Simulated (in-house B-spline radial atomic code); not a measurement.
**Ti⁺: highest level by several methods**

In exact Kohn-Sham theory the highest occupied level equals minus the energy to remove an electron. How near do common methods come for Ti⁺?

Method: scalar-relativistic (X2C), several functionals, spin-polarised; spherical all-electron atom at the radial basis limit. Code: in-house B-spline radial atomic code version 1.

**The experiment to reproduce.**

From NIST Atomic Spectra Database: ionisation energy of Ti⁺ 13.5755 ± 0.0025 eV.

The results are compared with them further down.

### Step 1. Starting point

```
element       : titanium (Z = 22)
charge        : +1
electrons     : 21
configuration : [Ar] 3d2 4s1
nucleus       : Fermi, rms radius 3.592 fm
```

Outer shells as boxes (Hund's rule):

[Ar] 3d2 4s1
```
[Ar] core
3d [↑ ][↑ ][  ][  ][  ]
4s [↑ ]
```

Where spins are not typed, each open shell is filled with up spins first.

### Step 2. TPSS, a meta-GGA

Settings of the run:

```ini
Z = 22
electrons = 21.0
configuration = [Ar] 3d2 4s1
hamiltonian = x2c
method = tpss,tpss
spin_polarised = True
nucleus = fermi
rms_radius = 3.5921
mass_number = 48
atomic_mass = 47.947940677
speed_of_light = 137.035999084
```

Results of the run (chosen fields of its result record, rounded):

```text
status: converged
scf [iteration, energy, orbital gradient]:
  - [1, -853.479312659, 0.0352]
  - [2, -853.480805585, 0.000924]
  - [3, -853.480808749, 0.000426]
  - [4, -853.480809069, 0.000222]
  - [5, -853.480809198, 1.93e-05]
  - [6, -853.4808092, 2.44e-06]
  - [7, -853.4808092, 2.39e-07]
  - [8, -853.4808092, 6.49e-08]
energy [hartree]: {"total": -853.4808092, "kinetic": 861.674445586, "nuclear": -2024.51277646, "coulomb": 351.522979181, "xc": -42.1654575107}
orbitals [hartree, bohr; first row names the columns]:
  - ["name", "occ", "eps", "<r>", "<r^2>", "<1/r>", "r_max"]
  - ["1s up", 1.0, -179.50924, 0.069272, 0.0064662, 22.03, 0.045255]
  - ["1s down", 1.0, -179.50833, 0.069273, 0.0064662, 22.03, 0.045255]
  - ["2s up", 1.0, -20.083138, 0.32437, 0.12451, 4.5819, 0.26838]
  - ["2s down", 1.0, -20.061972, 0.32412, 0.1243, 4.5853, 0.26831]
  - ["2p up", 3.0, -16.620663, 0.28995, 0.10374, 4.4506, 0.21925]
  - ["2p down", 3.0, -16.603389, 0.28965, 0.10351, 4.4538, 0.21915]
  - ["3s up", 1.0, -2.6249157, 1.0075, 1.1706, 1.3967, 0.86864]
  - ["3s down", 1.0, -2.5533099, 1.0065, 1.1677, 1.3973, 0.86744]
  - ["3p up", 3.0, -1.7358438, 1.0867, 1.3911, 1.2611, 0.90077]
  - ["3p down", 3.0, -1.6616343, 1.0854, 1.387, 1.2618, 0.89934]
  - ["3d up", 2.0, -0.4410685, 1.5145, 2.9994, 0.89309, 0.97002]
  - ["4s up", 1.0, -0.39919116, 3.1317, 11.133, 0.41516, 2.7285]
sum_r [bohr^k]: {"-1": 92.50385, "1": 17.21667, "2": 28.68844}
radius_at_0.001 [bohr]: 4.158
radius_enclosing [bohr]: {"0.5": 0.5692, "0.9": 1.731, "0.99": 4.018}
slater [hartree]: {"F0(3d up,3d up)": 0.6164, "F2(3d up,3d up)": 0.27793, "F4(3d up,3d up)": 0.17154, "F0(3d up,4s up)": 0.35222, "G2(3d up,4s up)": 0.060789, "F0(4s up,4s up)": 0.28775}
```

Wall time 0.22 s (1 thread, shared host).

radius_at_0.001 is where the density falls to 0.001 electrons per bohr³. Meta-GGA runs start from a PBE run whose iterations are not counted.

Radial density 4πr²n(r) and radial functions P(r) = rR(r):

```csv
r (bohr),4πr²n,3d up,4s up
0.00550,2.431,0.0000,0.0358
0.00820,4.653,0.0000,0.0493
0.0122,8.407,0.0001,0.0659
0.0182,14.05,0.0003,0.0840
0.0272,20.78,0.0011,0.0986
0.0406,25.66,0.0032,0.0994
0.0606,25.02,0.0092,0.0714
0.0903,20.40,0.0251,0.0017
0.135,20.89,0.0638,-0.1011
0.201,27.39,0.1453,-0.1758
0.300,23.72,0.2912,-0.1246
0.447,10.72,0.4970,0.0845
0.667,8.734,0.7039,0.2865
0.995,9.805,0.7883,0.1971
1.48,4.485,0.6902,-0.2022
2.21,1.211,0.4713,-0.5786
3.30,0.4767,0.2400,-0.5903
4.93,0.09335,0.0736,-0.2872
7.35,0.004099,0.0110,-0.0621
11.0,1.636e-05,0.0005,-0.0040
```

On the record's full grid the radial density has clear maxima near r = 0.050, 0.24, 0.81 bohr.

### Step 3. PBEsol, a GGA

Settings: those of step 2 with these lines changed.

```diff
@@ -4,3 +4,3 @@
 hamiltonian = x2c
-method = tpss,tpss
+method = pbesol
 spin_polarised = True
```

Main fields:

```text
status: converged
iterations: 10
energy [hartree]: {"total": -852.268857021, "kinetic": 860.339092105, "nuclear": -2023.07980062, "coulomb": 351.394732095, "xc": -40.9228805982}
orbitals [hartree, bohr; first row names the columns]:
  - ["name", "occ", "eps", "<r>"]
  - ["1s up", 1.0, -178.84558, 0.069382]
  - ["1s down", 1.0, -178.84453, 0.069382]
  - ["2s up", 1.0, -19.963673, 0.32525]
  - ["2s down", 1.0, -19.941301, 0.32497]
  - ["2p up", 3.0, -16.571058, 0.29021]
  - ["2p down", 3.0, -16.553531, 0.28989]
  - ["3s up", 1.0, -2.5870472, 1.0087]
  - ["3s down", 1.0, -2.5182081, 1.0077]
  - ["3p up", 3.0, -1.7180074, 1.0877]
  - ["3p down", 3.0, -1.6482252, 1.0854]
  - ["3d up", 2.0, -0.44586597, 1.5139]
  - ["4s up", 1.0, -0.40332839, 3.1147]
sum_r [bohr^k]: {"-1": 92.43778, "1": 17.20733, "2": 28.5822}
```

It took 0.15 s on 1 thread, shared host.

### Step 4. SCAN, a meta-GGA

Settings: those of step 3 with these lines changed.

```diff
@@ -4,3 +4,3 @@
 hamiltonian = x2c
-method = pbesol
+method = scan,scan
 spin_polarised = True
```

Main fields:

```text
status: converged
iterations: 9
energy [hartree]: {"total": -853.516967328, "kinetic": 861.718803347, "nuclear": -2024.55866429, "coulomb": 351.53394232, "xc": -42.2110487092}
orbitals [hartree, bohr; first row names the columns]:
  - ["name", "occ", "eps", "<r>"]
  - ["1s up", 1.0, -179.81549, 0.069346]
  - ["1s down", 1.0, -179.81455, 0.069347]
  - ["2s up", 1.0, -20.279639, 0.32393]
  - ["2s down", 1.0, -20.250839, 0.32359]
  - ["2p up", 3.0, -16.780306, 0.28965]
  - ["2p down", 3.0, -16.757942, 0.28925]
  - ["3s up", 1.0, -2.690255, 1.007]
  - ["3s down", 1.0, -2.5999853, 1.0086]
  - ["3p up", 3.0, -1.7756296, 1.0869]
  - ["3p down", 3.0, -1.6857534, 1.0843]
  - ["3d up", 2.0, -0.44382614, 1.5234]
  - ["4s up", 1.0, -0.41191005, 3.1105]
sum_r [bohr^k]: {"-1": 92.50563, "1": 17.20958, "2": 28.57723}
```

Wall time 0.22 s (1 thread, shared host).

### Step 5. LDA (PW92)

Settings: those of step 4 with these lines changed.

```diff
@@ -4,3 +4,3 @@
 hamiltonian = x2c
-method = scan,scan
+method = lda,pw
 spin_polarised = True
```

Main fields:

```text
status: converged
iterations: 9
energy [hartree]: {"total": -851.370587129, "kinetic": 859.040528954, "nuclear": -2021.74600163, "coulomb": 351.337560401, "xc": -40.0026748554}
orbitals [hartree, bohr; first row names the columns]:
  - ["name", "occ", "eps", "<r>"]
  - ["1s up", 1.0, -178.59391, 0.069469]
  - ["1s down", 1.0, -178.59244, 0.069469]
  - ["2s up", 1.0, -19.938268, 0.32587]
  - ["2s down", 1.0, -19.914491, 0.32561]
  - ["2p up", 3.0, -16.576076, 0.29045]
  - ["2p down", 3.0, -16.557219, 0.29015]
  - ["3s up", 1.0, -2.5819035, 1.0093]
  - ["3s down", 1.0, -2.5155371, 1.0092]
  - ["3p up", 3.0, -1.7196437, 1.0875]
  - ["3p down", 3.0, -1.6532154, 1.0867]
  - ["3d up", 2.0, -0.45243212, 1.5107]
  - ["4s up", 1.0, -0.40875509, 3.1086]
sum_r [bohr^k]: {"-1": 92.37548, "1": 17.20333, "2": 28.53634}
```

Wall time 0.13 s (1 thread, shared host).

### Step 6. BP86, a GGA

Settings: those of step 5 with these lines changed.

```diff
@@ -4,3 +4,3 @@
 hamiltonian = x2c
-method = lda,pw
+method = b88,p86
 spin_polarised = True
```

Main fields:

```text
status: converged
iterations: 10
energy [hartree]: {"total": -853.576999951, "kinetic": 861.792007087, "nuclear": -2024.71028037, "coulomb": 351.602700445, "xc": -42.2614271088}
orbitals [hartree, bohr; first row names the columns]:
  - ["name", "occ", "eps", "<r>"]
  - ["1s up", 1.0, -179.14541, 0.069311]
  - ["1s down", 1.0, -179.14445, 0.069312]
  - ["2s up", 1.0, -20.002581, 0.32486]
  - ["2s down", 1.0, -19.981387, 0.32461]
  - ["2p up", 3.0, -16.594806, 0.28998]
  - ["2p down", 3.0, -16.578186, 0.28968]
  - ["3s up", 1.0, -2.596511, 1.0075]
  - ["3s down", 1.0, -2.5295292, 1.0068]
  - ["3p up", 3.0, -1.723971, 1.0868]
  - ["3p down", 3.0, -1.6563998, 1.0851]
  - ["3d up", 2.0, -0.44914361, 1.5155]
  - ["4s up", 1.0, -0.408344, 3.1107]
sum_r [bohr^k]: {"-1": 92.51332, "1": 17.19872, "2": 28.53557}
```

It took 0.16 s on 1 thread, shared host.

### Step 7. Hartree-Fock

Settings: those of step 6 with these lines changed.

```diff
@@ -4,3 +4,3 @@
 hamiltonian = x2c
-method = b88,p86
+method = hf
 spin_polarised = True
```

Main fields:

```text
status: converged
iterations: 12
energy [hartree]: {"total": -852.53296375, "kinetic": 861.437721947, "nuclear": -2024.21610338, "coulomb": 351.014055654, "exact_exchange": -40.7686379683}
orbitals [hartree, bohr; first row names the columns]:
  - ["name", "occ", "eps", "<r>"]
  - ["1s up", 1.0, -184.67567, 0.069266]
  - ["1s down", 1.0, -184.67365, 0.069267]
  - ["2s up", 1.0, -21.938005, 0.32242]
  - ["2s down", 1.0, -21.901208, 0.32207]
  - ["2p up", 3.0, -18.104451, 0.28885]
  - ["2p down", 3.0, -18.071245, 0.28824]
  - ["3s up", 1.0, -3.2402687, 1.0058]
  - ["3s down", 1.0, -3.1013962, 1.0072]
  - ["3p up", 3.0, -2.1442508, 1.0909]
  - ["3p down", 3.0, -1.9841354, 1.088]
  - ["3d up", 2.0, -0.68243082, 1.4606]
  - ["4s up", 1.0, -0.48024656, 3.2755]
sum_r [bohr^k]: {"-1": 92.48987, "1": 17.26088, "2": 29.1608}
```

Wall time 0.2 s (1 thread, shared host).

### Step 8. The ladder

| method | rung | total energy (hartree) | −ε highest (eV) | −ε less tabulated (eV) |
| --- | --- | --- | --- | --- |
| LDA (PW92) | LDA | -851.3706 | 11.123 (4s up) | -2.453 |
| PBEsol | GGA | -852.2689 | 10.975 (4s up) | -2.600 |
| BP86 | GGA | -853.5770 | 11.112 (4s up) | -2.464 |
| TPSS | meta-GGA | -853.4808 | 10.863 (4s up) | -2.713 |
| SCAN | meta-GGA | -853.5170 | 11.209 (4s up) | -2.367 |
| Hartree-Fock | Hartree-Fock | -852.5330 | 13.068 (4s up) | -0.507 |

What this shows: Against the tabulated ionisation energy, 13.5755 ± 0.0025 eV (measured; NIST Atomic Spectra Database), the best here is Hartree-Fock (-0.507 eV) and the worst TPSS (-2.713 eV, or 20 %). Mean absolute error by rung: LDA 2.45 eV, GGA 2.53 eV, meta-GGA 2.54 eV, Hartree-Fock 0.51 eV. Relativistic terms that these runs lack can be as large as the gaps between close methods, so the nearest may be so by luck. Open shells are averaged (over orientations, and over spins where the run is restricted), while tables refer to the lowest levels. Every semilocal functional puts the level too high: its potential dies off too fast far from the nucleus, because each electron partly repels itself. A difference of total energies usually does far better than −ε.

Members of this set that are not shown: 4 used exact exchange with fractional occupations of an open shell, which is unsound here.

What each method cost (CPU seconds, one thread, shared host; runs marked * also made radial tables):

| method | CPU time | miss (eV) |
| --- | --- | --- |
| LDA (PW92)* | 0.13 s | -2.453 |
| PBEsol* | 0.15 s | -2.600 |
| BP86* | 0.16 s | -2.464 |
| Hartree-Fock* | 0.2 s | -0.507 |
| TPSS* | 0.22 s | -2.713 |
| SCAN* | 0.22 s | -2.367 |
